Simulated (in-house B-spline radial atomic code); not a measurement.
**Au: highest level by several methods**

Aim: see how far minus the highest orbital energy of Au stands from its tabulated ionisation energy, method by method.

Program: in-house B-spline radial atomic code version 1. Level of theory: scalar-relativistic (X2C), several functionals, spin-polarised; spherical all-electron atom at the radial basis limit. These are calculated values, not measurements, unless marked.

## Step 1: The system

| Item | Value |
| --- | --- |
| element | gold (Z = 79) |
| charge | 0 |
| electrons | 79 |
| configuration | [Xe] 4f14 5d10 6s1 |
| nucleus | Fermi, rms radius 5.437 fm |

Outer shells as boxes (Hund's rule):

[Xe] 4f14 5d10 6s1
```
[Xe] core
4f [↑↓][↑↓][↑↓][↑↓][↑↓][↑↓][↑↓]
5d [↑↓][↑↓][↑↓][↑↓][↑↓]
6s [↑ ]
```

Where spins are not typed, each open shell is filled with up spins first.

## Step 2: M06-L, a meta-GGA

The run's settings:

```ini
Z = 79
electrons = 79.0
configuration = [Xe] 4f14 5d10 6s1
hamiltonian = x2c
method = m06l
spin_polarised = True
nucleus = fermi
rms_radius = 5.4371
mass_number = 197
atomic_mass = 196.966570103
speed_of_light = 137.035999084
```

## Step 3: Hartree-Fock

Changes to the settings of step 2:

```diff
@@ -4,3 +4,3 @@
 hamiltonian = x2c
-method = m06l
+method = hf
 spin_polarised = True
```

## Step 4: exchange-only LDA

Changes to the settings of step 3:

```diff
@@ -4,3 +4,3 @@
 hamiltonian = x2c
-method = hf
+method = lda,
 spin_polarised = True
```

## Step 5: TPSSh, a global hybrid

Changes to the settings of step 4:

```diff
@@ -4,3 +4,3 @@
 hamiltonian = x2c
-method = lda,
+method = tpssh
 spin_polarised = True
```

## Step 6: AM05, a GGA

Changes to the settings of step 5:

```diff
@@ -4,3 +4,3 @@
 hamiltonian = x2c
-method = tpssh
+method = am05
 spin_polarised = True
```

Before running: The tabulated ionisation energy is 9.22555 ± 4e-06 eV (measured; NIST Atomic Spectra Database). What does each method give, and which comes nearest?

As calculated:

| method | rung | total energy (hartree) | −ε highest (eV) | −ε less tabulated (eV) |
| --- | --- | --- | --- | --- |
| exchange-only LDA | LDA | -18994.8553 | 5.445 (6s up) | -3.780 |
| AM05 | GGA | -19003.7968 | 6.064 (6s up) | -3.161 |
| M06-L | meta-GGA | -19014.1273 | 5.735 (6s up) | -3.491 |
| TPSSh | global hybrid | -19014.0610 | 6.251 (6s up) | -2.975 |
| Hartree-Fock | Hartree-Fock | -19008.9906 | 7.948 (6s up) | -1.277 |

**Reading.** Against the tabulated ionisation energy, 9.22555 ± 4e-06 eV (measured; NIST Atomic Spectra Database), the best here is Hartree-Fock (-1.277 eV) and the worst exchange-only LDA (-3.780 eV, or 41 %). Mean absolute error by rung (exchange-only levels left out): GGA 3.16 eV, meta-GGA 3.49 eV, global hybrid 2.97 eV, Hartree-Fock 1.28 eV. Relativistic terms that these runs lack can be as large as the gaps between close methods, so the nearest may be so by luck. Spin-orbit coupling is left out. Every semilocal functional puts the level too high: its potential dies off too fast far from the nucleus, because each electron partly repels itself. A difference of total energies usually does far better than −ε.

**Sources of the measured values.**

From NIST Atomic Spectra Database: ionisation energy of Au 9.22555 eV.

Timing: 5 timed runs behind this took 0.29 to 0.62 s of wall time each (median 0.37 s), on one thread (processor not recorded).
